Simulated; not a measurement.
# EuPtAs (EuAsPt-type): the equilibrium volume

At what volume is EuPtAs (EuAsPt-type) free of pressure?

Program: an electronic-structure code. Level of theory: DFT r²SCAN, scalar-relativistic, plane waves, PAW (the target; the first runs use scalar-relativistic PBE). These are calculated values, not measurements.

2 further runs of the same task are left out: 2 that didn't finish.

**What is known from experiment.**

Single crystals grown from Pb flux order antiferromagnetically at 14.8 K in zero field, through a second-order transition seen in resistivity, heat capacity and susceptibility [1]. A first-order transition follows near 7.5 K [1], so a calculation for the ground state concerns the phase below this second transition. The anisotropy of the susceptibility below the ordering temperature is read as antiferromagnetism with c as the easy axis [1]. The c-axis susceptibility nevertheless extrapolates to a finite value at zero temperature, and the order is probably noncollinear [1]. This evidence comes from bulk magnetometry and does not fix a particular spin arrangement.

Modified Curie–Weiss fits, which include a constant term, to the high-temperature susceptibility give effective moments of 7.95 μB per Eu for fields along c and 8.03 μB for fields perpendicular to it, in line with localised Eu²⁺ (J = 7/2) [1]. At 2 K the magnetisation along c saturates at 7 μB per Eu above 8.2 T, whereas perpendicular to c saturation is still incomplete at 14 T [1]. The saturated moment is the one to compare with a calculation for ferromagnetically aligned spins.

Sources

[1] "Complex magnetic phase diagram in noncentrosymmetric EuPtAs" (2021, arXiv:2111.03879)

This is context; the session makes no direct comparison.

**1. The starting structure**

Symmetry: I4_1md, No. 109, tetragonal system. The conventional cell has a = 4.232 Å, b = 4.232 Å, c = 14.946 Å, α = 90.00°, β = 90.00°, γ = 90.00°. As (site symmetry 2mm) has 3 Pt at 2.46 to 2.47 Å and 6 Eu at 3.23 to 3.28 Å in its first shell of neighbours. Around Eu (site symmetry 2mm) lie 6 As at 3.23 to 3.28 Å and 6 Pt at 3.24 to 3.27 Å. Pt (site symmetry 2mm) has 3 As at 2.46 to 2.47 Å in its first shell of neighbours.

Coordinates:

```cif
data_structure
_symmetry_space_group_name_H-M 'I4_1md'
_symmetry_Int_Tables_number 109
_cell_length_a 4.2316
_cell_length_b 4.2316
_cell_length_c 14.9464
_cell_angle_alpha 90.000
_cell_angle_beta 90.000
_cell_angle_gamma 90.000
_cell_volume 267.64
loop_
_atom_site_label
_atom_site_type_symbol
_atom_site_symmetry_multiplicity
_atom_site_Wyckoff_symbol
_atom_site_fract_x
_atom_site_fract_y
_atom_site_fract_z
_atom_site_occupancy
As1 As 4 a 0.00000 0.00000 0.83151 1
Eu1 Eu 4 a 0.00000 0.00000 0.24954 1
Pt1 Pt 4 a 0.00000 0.50000 0.91603 1
```

The moments start at Eu 7.00 μB.

**2. Relaxing cell and atoms (PBE, 6×6×6 mesh)**

Input file input.yaml:

```yaml
crystal:
  lattice:
    - [-2.1158131556, 2.1158131556, 7.4732050028]
    - [2.1158131556, -2.1158131556, 7.4732050028]
    - [2.1158131556, 2.1158131556, -7.4732050028]
  atoms:
    - { symbol: As, position: [0.08150603, 0.08150603, 0.0] }
    - { symbol: As, position: [0.83150603, 0.33150603, 0.5] }
    - { symbol: Eu, position: [0.49953758, 0.49953758, 0.0], spin: 7.0 }
    - { symbol: Eu, position: [0.24953758, 0.74953758, 0.5], spin: 7.0 }
    - { symbol: Pt, position: [0.66603045, 0.16603045, 0.5] }
    - { symbol: Pt, position: [0.91603045, 0.91603045, 0.0] }
basis:
  ecutwfc: 420
  ecutrho_ratio: 4
kpoints:
  mp_grid: { grid: [6, 6, 6] }
hamiltonian:
  xc: pbe
scf:
  occupations: { method: gaussian, width: 0.05 }
output:
  forces: true
  stress: true
  eigenvalues: true
  populations: true
magnetization:
  spin_polarized: true
relax:
  f_tol: 0.03
  max_steps: 60
  cell: { stress_tol: 0.3 }
```

The run is started by

```bash
$ dft run input.yaml --threads 4 --pin off --max-ram 7168MiB --backend cpu --events-out ev --progress --plain --runs-dir out
```

Log:

```text
Warning: RAYON_NUM_THREADS=4 ignored (pool sized by the plan → 4); use --threads N
basis.fft_grid_basis auto: the FFT boxes are laid along the combinations [[1, 0, 1], [0, 1, 1], [0, 0, 1]] of the cell's own vectors, 4.232, 4.232 and 8.050 Å long. The dense box has 30×30×54 points. Along the cell's own vectors, as sized, it would have 54×54×54, 3.24 times as many. Of the 8 symmetry operations that the crystal satisfies within crystal.symmetry.tolerance (time reversal apart; of a slab, those that keep its plane) the dense box along the cell's own vectors carries 8, and the one as laid loses 6 of those. basis.fft_grid_basis: typed keeps the cell's own vectors: state it where this run's energies or levels are differenced outside the engine with another run's, or held beside a run that keeps those vectors.
Eu: projections on atomic orbitals take those of the free atom [Kr 4d10] 4f7 5s2 5p6 5d0 6s2, of charge +0.00 (hamiltonian.pseudopotentials.projection_atoms); the dataset's partial waves leave at most 1.0e-3 of an orbital's norm unspanned inside its sphere
Engine: dft, aarch64-unknown-linux-gnu
Pseudopotentials: kind: paw
Pseudopotential: As, paw, valence charge 15, recommended cutoff 420 eV (normal), As.paw
Pseudopotential: Eu, paw, valence charge 17, recommended cutoff 420 eV (normal), Eu.paw
Pseudopotential: Pt, paw, valence charge 18, recommended cutoff 420 eV (normal), Pt.paw
Functional definition: PBE
  parameter kappa = 0.804
  parameter beta = 0.06672455060314922
  exchange = pbe_x(kappa = kappa, mu = beta*pi^2/3)
  correlation = pbe_c(beta = beta)
Crystal: 6 atoms, lattice volume = 133.820 Å³
Basis set: ecut = 420 eV, 2585 PW (Γ), FFT grids on a1+a3, a2+a3, a3, exchange–correlation on 60×60×108 points (8 copies of the dense FFT grid, shifted against one another)
Bands: 69, of which v1, the nominal top of the filled ones, is band 50 counted from 1 (49 counted from 0)
Symmetry: 8 space group operations
Space group: I41md (ITA 109), of the structure as read, at distance tolerance 5.1e-5 Å
Magnetic group: BNS 109.239 (UNI 899), of the structure as read, at distance tolerance 5.1e-5 Å
k-points: 30 of 216 (time reversal used)
Non-local potential: As, projectors of the file, l = 0: 2, l = 1: 2, l = 2: 3, l = 3: 1
Non-local potential: Eu, projectors of the file, l = 0: 3, l = 1: 2, l = 2: 2, l = 3: 3
Non-local potential: Pt, projectors of the file, l = 0: 3, l = 1: 2, l = 2: 2, l = 3: 1
PAW form: soft (Blöchl's): semilocal exchange-correlation on the pseudo side does not see the compensation charge
PAW one-centre angular grid: As, 590 points (default); XC on 64 Gauss nodes
PAW one-centre angular grid: Eu, 590 points (default); XC on 64 Gauss nodes
PAW one-centre angular grid: Pt, 590 points (default); XC on 64 Gauss nodes
Initial density: superposition of atomic densities (chi_scale 0.1, normalization cell)
Starting moments: Σ|m| = 14 μB on 2 of 6 sites
Initial wavefunctions: pseudopotential atomic-orbital guess
Functional: x = pbe(κ = 0.804, μ = 0.2195149727645171), c = pbe(β = 0.06672455060314922)
SCF iter   1: F=—  HF=-52297.354290 eV  |F-HF|=—  |Δ(HF+E_count)|=         —  Δρ=4.23e-2 (↑4.23e-2 ↓3.14e-2)  dr2=6.00e0  dr2_m=6.08e-1  M=13.486 μB ∫|m|=13.790 μB  β_m=0.30  ethr=3.10e-3  ⟨swp⟩=5.8  Hψ=13910  notcnv=0  defer=7
Mixer restart at iter 1: flushing history
preconditioner: auto → Kerker (q_TF=auto, 2.599 Å⁻¹)  [metal: Δε(μ)=0.008 eV  Ē_g=10.102 eV  σ=0.050 eV  W_gap=0.09  n_scr=42 (ndim 8)  ℏωp=24.9 eV  f_vac=0.000  D(μ)=13.69/eV (n_scr^D=174)]
spin=Collinear: Kerker preconditioning applied to the charge; magnetization (m = ρ↑ − ρ↓) channel mixes plain (no charge-response kernel on spin).
SCF iter   2: F=—  HF=-52297.100573 eV  |F-HF|=—  |Δ(HF+E_count)|=   2.54e-1  Δρ=2.35e-2 (↑2.35e-2 ↓1.72e-2)  dr2=1.17e0  dr2_m=2.52e-1  M=13.365 μB ∫|m|=13.692 μB  β_m=0.43  ethr=3.10e-3  ⟨swp⟩=2.6  Hψ=6706  notcnv=0  defer=382
SCF iter   3: F=—  HF=-52297.466319 eV  |F-HF|=—  |Δ(HF+E_count)|=   3.66e-1  Δρ=1.21e-2 (↑1.21e-2 ↓6.44e-3)  dr2=1.46e-1  dr2_m=6.73e-2  M=13.363 μB ∫|m|=13.698 μB  β_m=0.71  ethr=1.17e-3  ⟨swp⟩=2.2  Hψ=6276  notcnv=0  defer=382
SCF iter   4: F=—  HF=-52297.782411 eV  |F-HF|=—  |Δ(HF+E_count)|=   3.16e-1  Δρ=5.21e-3 (↑5.21e-3 ↓1.93e-3)  dr2=4.97e-2  dr2_m=7.50e-3  M=13.460 μB ∫|m|=13.772 μB  β_m=0.86  ethr=1.46e-4  ⟨swp⟩=3.0  Hψ=8248  notcnv=0  defer=390
SCF iter   5: F=—  HF=-52297.897582 eV  |F-HF|=—  |Δ(HF+E_count)|=   1.15e-1  Δρ=5.10e-3 (↑5.10e-3 ↓1.15e-3)  dr2=6.30e-2  dr2_m=5.83e-3  M=13.581 μB ∫|m|=13.864 μB  β_m=0.93  ethr=4.97e-5  ⟨swp⟩=2.1  Hψ=7466  notcnv=0  defer=390
SCF iter   6: F=—  HF=-52297.917043 eV  |F-HF|=—  |Δ(HF+E_count)|=   1.95e-2  Δρ=1.01e-3 (↑1.01e-3 ↓7.16e-4)  dr2=4.81e-3  dr2_m=1.86e-4  M=13.624 μB ∫|m|=13.888 μB  β_m=0.96  ethr=4.97e-5  ⟨swp⟩=3.4  Hψ=8393  notcnv=0  defer=394
SCF iter   7: F=—  HF=-52297.918285 eV  |F-HF|=—  |Δ(HF+E_count)|=   1.24e-3  Δρ=3.69e-4 (↑3.69e-4 ↓3.00e-4)  dr2=9.64e-4  dr2_m=2.46e-5  M=13.605 μB ∫|m|=13.871 μB  β_m=0.90  ethr=4.81e-6  ⟨swp⟩=2.0  Hψ=7326  notcnv=0  defer=394
SCF iter   8: F=—  HF=-52297.917830 eV  |F-HF|=—  |Δ(HF+E_count)|=   4.55e-4  Δρ=2.03e-4 (↑2.03e-4 ↓1.38e-4)  dr2=2.01e-4  dr2_m=1.24e-5  M=13.597 μB ∫|m|=13.863 μB  β_m=0.83  ethr=9.64e-7  ⟨swp⟩=2.0  Hψ=6517  notcnv=0  defer=394
SCF iter   9: F=—  HF=-52297.917759 eV  |F-HF|=—  |Δ(HF+E_count)|=   7.08e-5  Δρ=1.05e-4 (↑1.05e-4 ↓6.38e-5)  dr2=4.99e-5  dr2_m=2.18e-6  M=13.599 μB ∫|m|=13.863 μB  β_m=0.92  ethr=2.01e-7  ⟨swp⟩=2.0  Hψ=7210  notcnv=0  defer=394
SCF iter  10: F=—  HF=-52297.918190 eV  |F-HF|=—  |Δ(HF+E_count)|=   4.31e-4  Δρ=5.16e-5 (↑5.16e-5 ↓1.81e-5)  dr2=6.14e-6  dr2_m=8.55e-7  M=13.599 μB ∫|m|=13.863 μB  β_m=0.96  ethr=4.99e-8  ⟨swp⟩=2.0  Hψ=6667  notcnv=0  defer=394
SCF iter  11: F=—  HF=-52297.918194 eV  |F-HF|=—  |Δ(HF+E_count)|=   3.66e-6  Δρ=1.28e-5 (↑1.28e-5 ↓5.35e-6)  dr2=2.75e-7  dr2_m=5.20e-8  M=13.599 μB ∫|m|=13.864 μB  β_m=0.98  ethr=6.14e-9  ⟨swp⟩=2.0  Hψ=6805  notcnv=0  defer=394
SCF iter  12: F=—  HF=-52297.918194 eV  |F-HF|=—  |Δ(HF+E_count)|=   3.00e-7  Δρ=2.52e-6 (↑1.94e-6 ↓2.52e-6)  dr2=3.88e-8  dr2_m=8.00e-10  M=13.599 μB ∫|m|=13.864 μB  β_m=0.99  ethr=2.75e-10  ⟨swp⟩=2.0  Hψ=6827  notcnv=0  defer=394
SCF iter  13: F=—  HF=-52297.918194 eV  |F-HF|=—  |Δ(HF+E_count)|=  1.31e-10  Δρ=2.29e-6 (↑2.29e-6 ↓6.71e-7)  dr2=1.07e-8  dr2_m=1.52e-9  M=13.599 μB ∫|m|=13.864 μB  β_m=0.99  ethr=3.88e-11  ⟨swp⟩=2.1  Hψ=6078  notcnv=0  defer=394
SCF iter  14: F=-52297.918194 eV  HF=-52297.918194 eV  |F-HF|=9.74e-9  |Δ(HF+E_count)|=   6.69e-9  Δρ=2.49e-6 (↑2.49e-6 ↓3.19e-7)  dr2=9.78e-9  dr2_m=1.79e-9  M=13.599 μB ∫|m|=13.864 μB  ethr=1.07e-11  ⟨swp⟩=9.4  Hψ=17550  notcnv=0
SCF 1 converged in 14 iterations: F = -52297.918194 eV  dr2 = 9.78e-9
relax step   1: F+E_penalty+E_count = -52297.91819384 eV  Δ(F+E_penalty+E_count) = +0.000e0 eV  max|allowed force component| = 3.196e-2 eV/Å  Δτ_max = 0.0000 Å  P = +1.091 GPa  Ω = 133.820 Å³  (14 SCF iters, dr2 threshold 1.00e-7 eV, accepted)
[... 18 lines left out ...]
relax step   2: F+E_penalty+E_count = -52297.92467712 eV  Δ(F+E_penalty+E_count) = -6.483e-3 eV  max|allowed force component| = 1.786e-2 eV/Å  Δτ_max = 0.0079 Å  P = -0.405 GPa  Ω = 135.824 Å³  energy of the carried Pulay correction = -8.028e-4 eV  (9 SCF iters, dr2 threshold 6.00e-7 eV, accepted)
[... 14 lines left out ...]
relax step   3: F+E_penalty+E_count = -52297.92584991 eV  Δ(F+E_penalty+E_count) = -1.173e-3 eV  max|allowed force component| = 1.001e-2 eV/Å  Δτ_max = 0.0018 Å  P = -0.014 GPa  Ω = 135.186 Å³  energy of the carried Pulay correction = -5.481e-4 eV  (8 SCF iters, dr2 threshold 4.15e-7 eV, accepted)
[... 14 lines left out ...]
relax step   4: F+E_penalty+E_count = -52297.92638613 eV  Δ(F+E_penalty+E_count) = -5.362e-4 eV  max|allowed force component| = 1.005e-2 eV/Å  Δτ_max = 0.0000 Å  P = -0.015 GPa  Ω = 135.186 Å³  stress off target by 1.63e-2 GPa  SCF on the basis re-selected at this cell (its energy is not comparable with the rows above)  (8 SCF iters)
basis re-selected at this cell: Δ(F+E_penalty+E_count) = -5.362e-4 eV, ΔP = -0.001 GPa vs the last step (what re-selecting the basis moved, of the pressure what is left beyond the Pulay correction that the steps carried, after the strain that the cell walked since its last selection, with what the two solves' SCF thresholds leave and, on support functions, any second-order correction that the steps lacked; it is no measure of the basis error at this ecutwfc). The dense FFT grid was sized anew with the basis: this SCF ran on 30×30×60 points, the steps before it on 30×30×54, so part of this shift can come from that change (see relax.cell in the input reference). This SCF's stress stands 1.63e-2 GPa from its target on what of the cell is left free (relax.cell.stress_tol is 3.00e-1 GPa) and its largest allowed force component is 1.00e-2 eV/Å (relax.f_tol is 3.00e-2 eV/Å): within both
SCF converged after 8 iterations
Magnetization: 13.6191 μB (56.8095 up, 43.1905 down)
Absolute magnetization: 13.8594 μB (∫|ρ↑−ρ↓|, with the PAW one-centre terms)
Spin contamination: 0.1394 ħ² per cell (⟨S²⟩ above its minimum at these occupations)
Per-site moments (μB) at R_I (Å): [(-0.024781065224627006, 1.0211240241023938), (-0.024781065224626638, 1.0211240241023936), (6.688729270371948, 1.333299679830619), (6.6887292703719465, 1.3332996798306183), (-0.026277016450420874, 1.0211240241023938), (-0.026277016450420628, 1.0211240241023936)]
Free energy (F): -52297.926386 eV
Harris-Foulkes:  -52297.926386 eV  (|F-HF|=2.18e-10)
Internal energy: -52297.918159 eV  (E = F + TS)
E sigma→0 (E₀):  -52297.922272 eV
Entropy (-TS):   -0.008228 eV (-1.371 meV/atom)
Fermi energy:    14.276667 eV
--- Per-component energies (eV) ---
  E_band       = -839.249383
  E_kinetic    = 2197.288707
  E_local      = -11000.178889  (includes V_loc(G=0)·N_el)
  E_nonlocal   = -9.063242
  E_hartree    = 4851.813469
  E_xc         = -1043.473747
  E_vxc        = -1179.135776  (∫ρ·V_xc dr)
  E_paw        = -35349.375600  (= ΣΔE_a)
  E_vpaw       = -551.787977  (= ΣTr[D̂ρ^β])
  E_aug_tail   = 0.000384  (compensation charges beyond the density's cutoff)
  E_ewald      = -11944.929241
  E_smearing   = -0.008228  (= −TS)
  E_closure    = 0.000000  (closes the sum)
  Σ components = -52297.926386   (vs F -52297.926386, Δ=0.00e0)
--- Forces (eV/Å), atoms counted from 1 ---
  atom   1  As    -0.00000000    -0.00000000    -0.00610422
  atom   2  As     0.00000000     0.00000000    -0.00610422
  atom   3  Eu    -0.00000000    -0.00000000    -0.00394128
  atom   4  Eu     0.00000000     0.00000000    -0.00394128
  atom   5  Pt    -0.00000000    -0.00000000     0.01004527
  atom   6  Pt     0.00000000     0.00000000     0.01004527
  max |Σ_I F_I| component: 4.45e-7 eV/Å
--- Stress (GPa, compression-positive) ---
       -0.016289       0.000000       0.000000
        0.000000      -0.016289       0.000000
        0.000000      -0.000000      -0.012404
  P = ⅓ Tr σ = -0.0150 GPa (-0.150 kbar)
--- Band table (eV; the first three rows and the last of 60) ---
  k-point 0 ↑: bands = ["-84.0035", "-84.0035", "-38.3382", "-38.3366", "-38.3310", "-38.3310", "-38.0929", "-38.0929", "-26.8846", "-26.8788", "-21.3468", "-21.3468", "-21.3467", "-21.3436", "-21.3198", "-21.3197", "-21.3152", "-21.3152", "-21.3146", "-21.3134", "-5.7347", "-5.5846", "-5.5846", "-5.5743", "-5.5743", "-5.5704", "2.1747", "3.1563", "8.1907", "8.9224", "9.5208", "9.5208", "10.4978", "10.6857", "10.8365", "10.8365", "11.1312", "11.2004", "11.2946", "13.1451", "13.1451", "13.8020", "13.8020", "13.8099", "13.9602", "13.9925", "13.9965", "13.9965", "14.0528", "14.0546", "14.0814", "14.0814", "14.0991", "14.2333", "14.2333", "14.5770", "14.6545", "14.6545", "14.9238", "15.6082", "15.8489", "17.7459", "18.0756", "18.1841", "18.1841", "18.2573", "18.4706", "18.5455", "18.9488"]
[... 3 lines left out ...]
--- Relaxed structure (3 steps of the walk, 3 accepted, 1 SCFs on fresh bases) ---
  F+E_penalty+E_count = -52297.92638613 eV   max|allowed force component| = 1.005e-2 eV/Å   (the final SCF, on the basis selected at the relaxed cell)
  cell:  # Å, volume = 135.1855 Å³
    - [-2.115579639588547, 2.115579639588547, 7.551120567001297]
    - [2.115579639588547, -2.115579639588547, 7.551120567001297]
    - [2.115579639588547, 2.115579639588547, -7.551120567001297]
  atoms:
    - { symbol: As, position: [0.08098404600957465, 0.08098404600957465, -1.7103744494997865e-34] }
    - { symbol: As, position: [0.8309840460095748, 0.33098404600957454, 0.5000000000000001] }
    - { symbol: Eu, position: [0.49999449518949357, 0.49999449518949357, 1.784985308610524e-34] }
    - { symbol: Eu, position: [0.24999449518949363, 0.7499944951894937, 0.5] }
    - { symbol: Pt, position: [0.6660955188009319, 0.16609551880093165, 0.5000000000000001] }
    - { symbol: Pt, position: [0.9160955188009315, 0.9160955188009315, 3.534529218557407e-34] }
--- Löwdin populations: 6 sites ---
  site symbol       q [e]    m [muB]
     0     As     15.1839    -0.0520
     1     As     15.1839    -0.0520
     2     Eu     16.9388     6.8753
     3     Eu     16.9388     6.8753
     4     Pt     17.7119    -0.0272
     5     Pt     17.7119    -0.0272
  spilling = 0.003307 (of n_electrons = 100.000000)
```

Run time: 84 s. Hardware: 4 threads of Arm Neoverse V2, shared host; peak memory 0.8 GiB.

Relaxation path:

| step | energy from step 1 (meV/atom) | largest force component (eV/Å) | pressure (GPa) | volume (Å³/atom) |
| --- | --- | --- | --- | --- |
| 1 | 0.0 | 0.032 | 1.09 | 22.303 |
| 2 | -1.1 | 0.018 | -0.41 | 22.637 |
| 3 | -1.3 | 0.010 | -0.01 | 22.531 |
| 4 | -1.4 | 0.010 | -0.01 | 22.531 |

Step 1 is the start. Step 4 repeats the geometry before it on a plane-wave basis chosen anew for the final cell, which shifts the energy by -0.1 meV/atom.

Read off: volume 22.531 Å³/atom, pressure -0.01 GPa, a metal on this mesh, spin moments in the atoms' spheres Eu 6.69 μB.

(Continued in part 2 of 4.)
